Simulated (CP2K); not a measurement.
## SiRu in CP2K: convergence with r cutoff

SiRu:

```xyz
2
Lattice="2.9161 0.0000 0.0000 0.0000 2.9161 0.0000 0.0000 0.0000 2.9161" Properties=species:S:1:pos:R:3 pbc="T T T"
Ru   -0.0122    0.0080   -0.0024
Si    1.4636    1.4640    1.4673
```

The cell comes from a database or a generator and needn't be the stable form of this composition.

The cell isn't the ideal one: atoms moved at random, drawn with an rms of 0.02 Å.

| Quantity | Value |
| --- | --- |
| Program | CP2K 2026.2 |
| Task | single point |
| Functional | r2SCAN |
| Dispersion | D3(BJ) |
| Potentials or basis | POTENTIAL_UZH Ru GTH-SCAN-q16, Si GTH-SCAN-q4; DZVP-MOLOPT-SCAN-GTH basis |
| Density cutoff | 9184 eV |
| k mesh | 7 × 7 × 7 |
| Occupations | fermi-dirac, width 0.05 eV |
| Spin | no spin polarisation |

These are the settings of the first run; the series varies r cutoff, with any setting tied to it.

Hardware: 1 thread of Intel(R) Xeon(R) Platinum 8559C (Emerald Rapids) (shared host).

Q: The values tried are 6, 8, 10, 13, 17, 22, 30, loosest first. From which on does the pressure stay within 0.1 GPa of the tightest run that finished?

A: From 10 on.

| r cutoff | energy less the tightest run, at zero smearing (meV/atom) | pressure (GPa) | SCF cycles | CPU time (s) | peak memory (GiB) |
| --- | --- | --- | --- | --- | --- |
| 6 | 12.42 | 2.37 | 12 | 95 | 0.36 |
| 8 | 4.71 | 2.16 | 12 | 95 | 0.37 |
| 10 | 2.35 | 2.10 | 12 | 95 | 0.37 |
| 13 | 1.02 | 2.06 | 12 | 95 | 0.37 |
| 17 | 0.40 | 2.05 | 12 | 95 | 0.37 |
| 22 | 0.14 | 2.04 | 12 | 95 | 0.37 |
| 30 | 0.00 | 2.04 | 12 | 96 | 0.38 |

Against the tightest run, the energy stays within 1 meV/atom from 17 on. The tightest run that finished is the yardstick and may itself not be fully converged.

Caveat, for the tightest run too: the basis of atomic orbitals isn't converged, which shifts pressures, moduli and gaps; pairwise dispersion overbinds metals, which lowers pressure and volume.
